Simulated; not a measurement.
# TeAs (Fm-3m): reference runs

How does TeAs come out in PBEsol? The cell is run as given and disturbed.

Program: an electronic-structure code. These are calculated values, not measurements. Logs are shortened: lines on timing, memory, paths and dates and some standing lists are left out, and cuts for length are marked.

**1. Starting point**

It takes space group Fm-3m (No. 225, cubic). Conventional cell: a = 5.935 Å, b = 5.935 Å, c = 5.935 Å, α = 90.00°, β = 90.00°, γ = 90.00°. Te (site symmetry m-3m) has 6 As at 2.97 Å as nearest neighbours. As (site symmetry m-3m) has 6 Te at 2.97 Å as nearest neighbours.

The cell comes from a database or a generator and needn't be the stable form of this composition.

**2. Single point, PBEsol**

Contents of input.yaml:

```yaml
crystal:
  lattice:
    - [0.0, 2.967667, 2.967667]
    - [2.967667, 0.0, 2.967667]
    - [2.967667, 2.967667, 0.0]
  atoms:
    - { symbol: Te, position: [0.5, 0.5, 0.5] }
    - { symbol: As, position: [0.0, 0.0, 0.0] }
hamiltonian:
  xc: pbesol
  pseudopotentials: { kind: paw }
kpoints:
  mp_grid: { grid: [8, 8, 8] }
scf:
  occupations: { method: fermi_dirac, width: 0.05 }
output:
  forces: true
  stress: true
  eigenvalues: true
```

Potentials or basis: built-in PAW.

The run is started by

```
dft run input.yaml --threads 2 --pin off --max-ram 5632MiB --backend cpu --events-out ev --progress --plain --runs-dir out
```

Log:

```text
Warning: RAYON_NUM_THREADS=2 ignored (pool sized by the plan → 2); use --threads N
Engine: dft, aarch64-unknown-linux-gnu
Pseudopotentials: kind: paw
Pseudopotential: Te, paw, valence charge 16, recommended cutoff 420 eV (normal), Te.paw
Pseudopotential: As, paw, valence charge 15, recommended cutoff 420 eV (normal), As.paw
Functional definition: PBEsol
  exchange = pbesol_x
  correlation = pbesol_c
Crystal: 2 atoms, lattice volume = 52.273 Å³
Basis set: ecut = 420 eV, 965 PW (Γ), exchange–correlation on 60×60×60 points (8 copies of the dense FFT grid, shifted against one another)
Bands: 20, of which v1, the nominal top of the filled ones, is band 16 counted from 1 (15 counted from 0)
Symmetry: 48 space group operations
Space group: Fm-3m (ITA 225), of the structure as read, at distance tolerance 3.7e-5 Å
k-points: 29 of 512
Non-local potential: Te, projectors of the file, l = 0: 2, l = 1: 2, l = 2: 2, l = 3: 2
Non-local potential: As, projectors of the file, l = 0: 2, l = 1: 2, l = 2: 3, l = 3: 1
PAW form: soft (Blöchl's): semilocal exchange-correlation on the pseudo side does not see the compensation charge
PAW frozen core: Te, regenerated for the run's functional, and the local potential with it (the file was generated under x = pbe(κ = 0.804, μ = 0.2195149727645171), c = pbe(β = 0.06672455060314922))
PAW frozen core: As, regenerated for the run's functional, and the local potential with it (the file was generated under x = pbe(κ = 0.804, μ = 0.2195149727645171), c = pbe(β = 0.06672455060314922))
PAW one-centre angular grid: Te, 590 points (default); XC on 64 Gauss nodes
PAW one-centre angular grid: As, 590 points (default); XC on 64 Gauss nodes
Initial density: superposition of atomic densities (neutral atoms: chi_scale 0, normalization atom), corrected by the library's trained network
Initial wavefunctions: pseudopotential atomic-orbital guess
Functional: x = pbesol(κ = 0.804, μ = 0.12345679012345678), c = pbesol(β = 0.046)
SCF iter   1: F=—  HF=-11714.386482 eV  |F-HF|=—  |Δ(HF+E_count)|=         —  Δρ=2.41e-3  dr2=5.23e-3  ethr=1.77e-3  ⟨swp⟩=5.8  Hψ=2800  notcnv=0
preconditioner: auto → none  [insulator: Δε(μ)=0.219 eV  Ē_g=10.052 eV  σ=0.050 eV  W_gap=0.71  n_scr=14 (ndim 8)  ℏωp=17.0 eV  f_vac=0.009  D(μ)=0.99/eV (n_scr^D=8)  ε∞_Penn≈3.9]
SCF iter   2: F=—  HF=-11714.384212 eV  |F-HF|=—  |Δ(HF+E_count)|=   2.27e-3  Δρ=1.20e-3  dr2=1.26e-3  ethr=1.69e-5  ⟨swp⟩=1.9  Hψ=967  notcnv=0  defer=3
SCF iter   3: F=—  HF=-11714.383969 eV  |F-HF|=—  |Δ(HF+E_count)|=   2.43e-4  Δρ=1.57e-4  dr2=1.05e-5  ethr=4.07e-6  ⟨swp⟩=2.2  Hψ=778  notcnv=0  defer=3
SCF iter   4: F=—  HF=-11714.383974 eV  |F-HF|=—  |Δ(HF+E_count)|=   5.18e-6  Δρ=8.23e-5  dr2=3.90e-6  ethr=3.37e-8  ⟨swp⟩=2.0  Hψ=1025  notcnv=0  defer=3
SCF iter   5: F=—  HF=-11714.383970 eV  |F-HF|=—  |Δ(HF+E_count)|=   4.47e-6  Δρ=2.17e-5  dr2=2.85e-7  ethr=1.26e-8  ⟨swp⟩=2.0  Hψ=1021  notcnv=0  defer=3
SCF iter   6: F=-11714.383970 eV  HF=-11714.383970 eV  |F-HF|=3.57e-8  |Δ(HF+E_count)|=   2.02e-7  Δρ=5.65e-6  dr2=1.56e-8  ethr=3.23e-10  ⟨swp⟩=6.9  Hψ=2782  notcnv=0
SCF 1 converged in 6 iterations: F = -11714.383970 eV  dr2 = 1.56e-8
SCF converged after 6 iterations
Free energy (F): -11714.383970 eV
Harris-Foulkes:  -11714.383970 eV  (|F-HF|=3.57e-8)
Internal energy: -11714.375806 eV  (E = F + TS)
E sigma→0 (E₀):  -11714.379888 eV
Entropy (-TS):   -0.008163 eV (-4.082 meV/atom)
Fermi energy:    10.212575 eV
--- Per-component energies (eV) ---
  E_band       = -481.762643
  E_kinetic    = 282.066969
  E_local      = -2809.213880  (includes V_loc(G=0)·N_el)
  E_nonlocal   = -976.905858
  E_hartree    = 1676.067317
  E_xc         = -201.775981
  E_vxc        = -182.934621  (∫ρ·V_xc dr)
  E_paw        = -6376.297091  (= ΣΔE_a)
  E_vpaw       = -146.919002  (= ΣTr[D̂ρ^β])
  E_aug_tail   = -0.000207  (compensation charges beyond the density's cutoff)
  E_ewald      = -3309.658319
  E_core_change = 1.341244  (= ΣΔE_core)
  E_smearing   = -0.008163  (= −TS)
  E_closure    = 0.000000  (closes the sum)
  Σ components = -11714.383970   (vs F -11714.383970, Δ=0.00e0)
--- Forces (eV/Å), atoms counted from 1 ---
  atom   1  Te     0.00000000    -0.00000000     0.00000000
  atom   2  As    -0.00000000     0.00000000     0.00000000
  max |Σ_I F_I| component: 2.58e-29 eV/Å
--- Stress (GPa, compression-positive) ---
       -2.783151       0.000000      -0.000000
        0.000000      -2.783151      -0.000000
       -0.000000      -0.000000      -2.783151
  P = ⅓ Tr σ = -2.7832 GPa (-27.832 kbar)
--- Band table (eV; the first three rows and the last of 29) ---
  k-point 0: bands = ["-27.1248", "-27.1248", "-27.1248", "-27.1237", "-27.1237", "-25.7695", "-25.7695", "-25.7695", "-25.7688", "-25.7688", "-3.9408", "3.2241", "7.7145", "7.7145", "7.7145", "12.5905", "12.5905", "12.5905", "15.2411", "15.2411"]
  k-point 1: bands = ["-27.1247", "-27.1246", "-27.1246", "-27.1234", "-27.1234", "-25.7695", "-25.7695", "-25.7695", "-25.7692", "-25.7692", "-3.7705", "2.6828", "7.7523", "7.7523", "7.9524", "11.9490", "11.9490", "12.0577", "15.1518", "15.5884"]
  k-point 2: bands = ["-27.1244", "-27.1243", "-27.1243", "-27.1225", "-27.1225", "-25.7701", "-25.7701", "-25.7696", "-25.7694", "-25.7694", "-3.2656", "1.4557", "7.8979", "7.8979", "8.3602", "10.7798", "10.7798", "11.0536", "15.6062", "16.5916"]
  k-point 28: bands = ["-27.1238", "-27.1238", "-27.1232", "-27.1219", "-27.1217", "-25.7709", "-25.7703", "-25.7694", "-25.7694", "-25.7690", "-1.0660", "-0.4370", "4.6482", "4.6482", "9.1466", "9.6757", "15.0085", "15.0085", "15.6478", "15.6478"]
```

It took 1 s on 2 threads of Arm Neoverse V2, shared host; peak memory 0.33 GiB.

What came out:

```
Free energy            : -11714.3840 eV
Pressure               : -2.8 GPa
Band gap on the k mesh : none (metal or under the smearing width)
```

Levels at points of the mesh, in eV from the Fermi level:
| k point | band 13 | band 14 | band 15 | band 16 | band 17 | band 18 |
| --- | --- | --- | --- | --- | --- | --- |
| (0.00, 0.00, 0.00) | -2.50 | -2.50 | -2.50 | 2.38 | 2.38 | 2.38 |
| (0.00, 0.00, -0.50) | -1.62 | -1.62 | -1.25 | -1.15 | -1.15 | -0.51 |
| (0.00, -0.50, -0.50) | -6.39 | -4.35 | -4.35 | 2.19 | 4.11 | 4.11 |

Caveat: the PAW data sets come from PBE, with cores solved anew for the run's functional, which leaves a small shift of forces and pressure. The run has no spin-orbit coupling, so splittings on Te are missing.

**3. Single point, PBEsol (atoms moved at random, drawn with an rms of 0.05 Å)**

Edit input.yaml of step 2 so:

```diff
@@ -6,4 +6,4 @@
   atoms:
-    - { symbol: Te, position: [0.5, 0.5, 0.5] }
-    - { symbol: As, position: [0.0, 0.0, 0.0] }
+    - { symbol: Te, position: [0.505334, 0.494667, 0.483661] }
+    - { symbol: As, position: [0.007288, 0.002675, -0.009825] }
 hamiltonian:
@@ -19 +19,5 @@
   eigenvalues: true
+  write_density: true
+  write_potential: true
+  elf: true
+  volumetric_format: npy
```

Potentials or basis: built-in PAW.

The run is started by

```
dft run input.yaml --threads 2 --pin off --max-ram 5632MiB --backend cpu --events-out ev --progress --plain --runs-dir out
```

Log:

```text
Warning: RAYON_NUM_THREADS=2 ignored (pool sized by the plan → 2); use --threads N
Engine: dft, aarch64-unknown-linux-gnu
Pseudopotentials: kind: paw
Pseudopotential: Te, paw, valence charge 16, recommended cutoff 420 eV (normal), Te.paw
Pseudopotential: As, paw, valence charge 15, recommended cutoff 420 eV (normal), As.paw
Functional definition: PBEsol
  exchange = pbesol_x
  correlation = pbesol_c
Crystal: 2 atoms, lattice volume = 52.273 Å³
Basis set: ecut = 420 eV, 965 PW (Γ), exchange–correlation on 60×60×60 points (8 copies of the dense FFT grid, shifted against one another)
Bands: 20, of which v1, the nominal top of the filled ones, is band 16 counted from 1 (15 counted from 0)
Symmetry: 1 space group operations
Space group: P1 (ITA 1), of the structure as read, at distance tolerance 3.7e-5 Å
k-points: 260 of 512 (time reversal used)
Non-local potential: Te, projectors of the file, l = 0: 2, l = 1: 2, l = 2: 2, l = 3: 2
Non-local potential: As, projectors of the file, l = 0: 2, l = 1: 2, l = 2: 3, l = 3: 1
PAW form: soft (Blöchl's): semilocal exchange-correlation on the pseudo side does not see the compensation charge
PAW frozen core: Te, regenerated for the run's functional, and the local potential with it (the file was generated under x = pbe(κ = 0.804, μ = 0.2195149727645171), c = pbe(β = 0.06672455060314922))
PAW frozen core: As, regenerated for the run's functional, and the local potential with it (the file was generated under x = pbe(κ = 0.804, μ = 0.2195149727645171), c = pbe(β = 0.06672455060314922))
PAW one-centre angular grid: Te, 590 points (default); XC on 64 Gauss nodes
PAW one-centre angular grid: As, 590 points (default); XC on 64 Gauss nodes
Initial density: superposition of atomic densities (neutral atoms: chi_scale 0, normalization atom), corrected by the library's trained network
Initial wavefunctions: pseudopotential atomic-orbital guess
Functional: x = pbesol(κ = 0.804, μ = 0.12345679012345678), c = pbesol(β = 0.046)
SCF iter   1: F=—  HF=-11714.380780 eV  |F-HF|=—  |Δ(HF+E_count)|=         —  Δρ=2.45e-3  dr2=5.42e-3  ethr=1.77e-3  ⟨swp⟩=5.9  Hψ=25477  notcnv=0
preconditioner: auto → none  [insulator: Δε(μ)=0.207 eV  Ē_g=10.054 eV  σ=0.050 eV  W_gap=0.68  n_scr=14 (ndim 8)  ℏωp=17.0 eV  f_vac=0.008  D(μ)=0.98/eV (n_scr^D=8)  ε∞_Penn≈3.9]
SCF iter   2: F=—  HF=-11714.378448 eV  |F-HF|=—  |Δ(HF+E_count)|=   2.33e-3  Δρ=1.21e-3  dr2=1.24e-3  ethr=1.75e-5  ⟨swp⟩=1.9  Hψ=8626  notcnv=0  defer=8
SCF iter   3: F=—  HF=-11714.378226 eV  |F-HF|=—  |Δ(HF+E_count)|=   2.22e-4  Δρ=2.92e-4  dr2=5.55e-5  ethr=4.01e-6  ⟨swp⟩=2.7  Hψ=8474  notcnv=0  defer=8
SCF iter   4: F=—  HF=-11714.378209 eV  |F-HF|=—  |Δ(HF+E_count)|=   1.65e-5  Δρ=8.74e-5  dr2=3.57e-6  ethr=1.79e-7  ⟨swp⟩=2.0  Hψ=9170  notcnv=0  defer=8
SCF iter   5: F=—  HF=-11714.378210 eV  |F-HF|=—  |Δ(HF+E_count)|=   6.18e-7  Δρ=2.17e-5  dr2=2.08e-7  ethr=1.15e-8  ⟨swp⟩=2.0  Hψ=9176  notcnv=0  defer=8
SCF iter   6: F=-11714.378210 eV  HF=-11714.378210 eV  |F-HF|=2.39e-8  |Δ(HF+E_count)|=   4.95e-8  Δρ=6.96e-6  dr2=7.97e-9  ethr=3.23e-10  ⟨swp⟩=10.9  Hψ=36801  notcnv=0
SCF 1 converged in 6 iterations: F = -11714.378210 eV  dr2 = 7.97e-9
SCF converged after 6 iterations
Free energy (F): -11714.378210 eV
Harris-Foulkes:  -11714.378210 eV  (|F-HF|=2.39e-8)
Internal energy: -11714.370094 eV  (E = F + TS)
E sigma→0 (E₀):  -11714.374152 eV
Entropy (-TS):   -0.008116 eV (-4.058 meV/atom)
Fermi energy:    10.219756 eV
--- Per-component energies (eV) ---
  E_band       = -481.774551
  E_kinetic    = 282.097358
  E_local      = -2810.157649  (includes V_loc(G=0)·N_el)
  E_nonlocal   = -976.906805
  E_hartree    = 1676.529715
  E_xc         = -201.787442
  E_vxc        = -182.949256  (∫ρ·V_xc dr)
  E_paw        = -6376.293359  (= ΣΔE_a)
  E_vpaw       = -146.917635  (= ΣTr[D̂ρ^β])
  E_aug_tail   = -0.000208  (compensation charges beyond the density's cutoff)
  E_ewald      = -3309.192947
  E_core_change = 1.341244  (= ΣΔE_core)
  E_smearing   = -0.008116  (= −TS)
  E_closure    = 0.000000  (closes the sum)
  Σ components = -11714.378210   (vs F -11714.378210, Δ=0.00e0)
--- Forces (eV/Å), atoms counted from 1 ---
  atom   1  Te     0.14784898     0.08592031     0.10114252
  atom   2  As    -0.14784496    -0.08591794    -0.10113975
  max |Σ_I F_I| component: 4.01e-6 eV/Å
--- Stress (GPa, compression-positive) ---
       -2.687596      -0.022608      -0.026872
       -0.022608      -2.711314      -0.014865
       -0.026872      -0.014865      -2.706625
  P = ⅓ Tr σ = -2.7018 GPa (-27.018 kbar)
--- Band table (eV; the first three rows and the last of 260) ---
  k-point 0: bands = ["-27.1258", "-27.1257", "-27.1251", "-27.1246", "-27.1241", "-25.7689", "-25.7688", "-25.7684", "-25.7682", "-25.7678", "-3.9451", "3.2275", "7.7044", "7.7123", "7.7230", "12.5603", "12.5787", "12.5921", "15.2439", "15.2529"]
  k-point 1: bands = ["-27.1257", "-27.1255", "-27.1249", "-27.1244", "-27.1238", "-25.7689", "-25.7689", "-25.7685", "-25.7684", "-25.7681", "-3.7748", "2.6851", "7.7435", "7.7578", "7.9493", "11.9374", "11.9532", "12.0538", "15.1516", "15.5873"]
  k-point 2: bands = ["-27.1253", "-27.1250", "-27.1246", "-27.1235", "-27.1230", "-25.7695", "-25.7692", "-25.7688", "-25.7687", "-25.7683", "-3.2701", "1.4565", "7.8836", "7.9004", "8.3557", "10.7834", "10.7951", "11.0544", "15.6012", "16.5858"]
  k-point 259: bands = ["-27.1249", "-27.1249", "-27.1242", "-27.1219", "-27.1215", "-25.7708", "-25.7704", "-25.7687", "-25.7686", "-25.7684", "-1.6430", "-0.9638", "8.5310", "8.5720", "8.9277", "9.0793", "9.1201", "9.7328", "18.5592", "19.0837"]
```

rho_z.tsv:

```text
# z_ang	rho[e/angstrom^3]
# format = dft-planar-average/11
# lattice	0.000000000	2.967667000	2.967667000
# lattice	2.967667000	0.000000000	2.967667000
# lattice	2.967667000	2.967667000	0.000000000
# sites	2
# site	52	2.903351721	2.935007825	2.967669968
# site	33	-0.021218819	-0.007528971	0.029566866
0.000000	1.162993e0
0.139897	1.033879e0
0.279794	8.049293e-1
0.419691	5.733536e-1
0.559589	4.035871e-1
0.699486	3.079209e-1
[... 22 lines left out ...]
3.917121	9.439600e-1
4.057018	1.126833e0
```

Wall time 15 s (2 threads of Arm Neoverse V2, shared host); peak memory 0.55 GiB.

What came out:

```
Free energy            : -11714.3782 eV
Pressure               : -2.7 GPa
Largest force          : 0.199 eV/Å
Band gap on the k mesh : none (metal or under the smearing width)
```

Forces in eV/Å, atoms in the order of the input:
```
Te   0.148  0.086  0.101
As  -0.148 -0.086 -0.101
```

Caveat: the PAW data sets come from PBE, with cores solved anew for the run's functional, which leaves a small shift of forces and pressure. The run has no spin-orbit coupling, so splittings on Te are missing.
